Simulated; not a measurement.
# The series with 12 electrons, Mg to U⁸⁰⁺

One table from this session's results is given with a row withheld; the runs are named, their logs left out.

The numbers are computed with a radial shooting solver on a logarithmic mesh, Libxc functionals (scalar-relativistic Kohn-Sham, BLYP, spin-unpolarised, spherical densities, point nucleus), except any that are marked as measured or tabulated.

## The system

* electrons: 12
* ions: Mg, Ca⁸⁺, Ni¹⁶⁺, Kr²⁴⁺, Ru³²⁺, Te⁴⁰⁺, Nd⁴⁸⁺, Er⁵⁶⁺, Os⁶⁴⁺, Po⁷²⁺, U⁸⁰⁺
* configuration: [Ne] 3s2

The outer shells:

[Ne] 3s2
```
[Ne] core
3s [↑↓]
```

The first run:

Input:

```text
Z 12
configuration [Ne] 3s2
relativity scalar-relativistic
functional b88,lyp
spin unpolarised
nucleus point
c 137.035999084
```

Among the steps run: Mg; Ca⁸⁺; Ni¹⁶⁺; Kr²⁴⁺; Ru³²⁺; Te⁴⁰⁺; Nd⁴⁸⁺; Er⁵⁶⁺; Os⁶⁴⁺; Po⁷²⁺; U⁸⁰⁺.

One table of the session follows, with a row left open; its other results are not shown here.

| ion | E (hartree) | ε(1s) (eV) | ε(2p) (eV) | ε(3s) (eV) | <r>(3s) (bohr) |
| --- | --- | --- | --- | --- | --- |
| Mg | -200.41792 | -1260.7 | -46.531 | -4.572 | 3.136 |
| Ca⁸⁺ | -658.41595 | -4124.7 | -498.56 | -178.79 | 0.9989 |
| Ni¹⁶⁺ | -1393.84436 | -8786.4 | -1395.2 | -554.46 | 0.6170 |
| Kr²⁴⁺ | -2413.67831 | -15294.7 | -2737.6 | -1132.8 | 0.4461 |
| Ru³²⁺ | -3728.25245 | -23726 | -4533.6 | -1920.9 | 0.3479 |
| Te⁴⁰⁺ | -5351.59608 | -34188 | -6793.8 | -2929.0 | 0.2838 |
| Nd⁴⁸⁺ | -7302.2436 | -46823 | -9532.0 | -4171.1 | 0.2383 |
| Er⁵⁶⁺ | ? | ? | ? | ? | ? |
| Os⁶⁴⁺ | -12290.4081 | -79442 | -16511.4 | -7439.1 | 0.1772 |
| Po⁷²⁺ | -15402.9515 | -100035 | -20795 | -9524.8 | 0.1554 |
| U⁸⁰⁺ | -19001.4835 | -124099 | -25642 | -11971.1 | 0.1371 |

Estimate the missing values for Er⁵⁶⁺.

**Answer.** E (hartree): -9604.4987; ε(1s) (eV): -61822; ε(2p) (eV): -12764.7; ε(3s) (eV): -5666.0; <r>(3s) (bohr): 0.2041. In the column «E (hartree)» it lies between Os⁶⁴⁺ (-12290.4081) and Nd⁴⁸⁺ (-7302.2436).

The configuration is held, so it need not be the ground state of every ion.

Timing: 11 timed runs behind this took 0.06 to 0.08 s of wall time each (median 0.07 s), on one thread (processor not recorded).
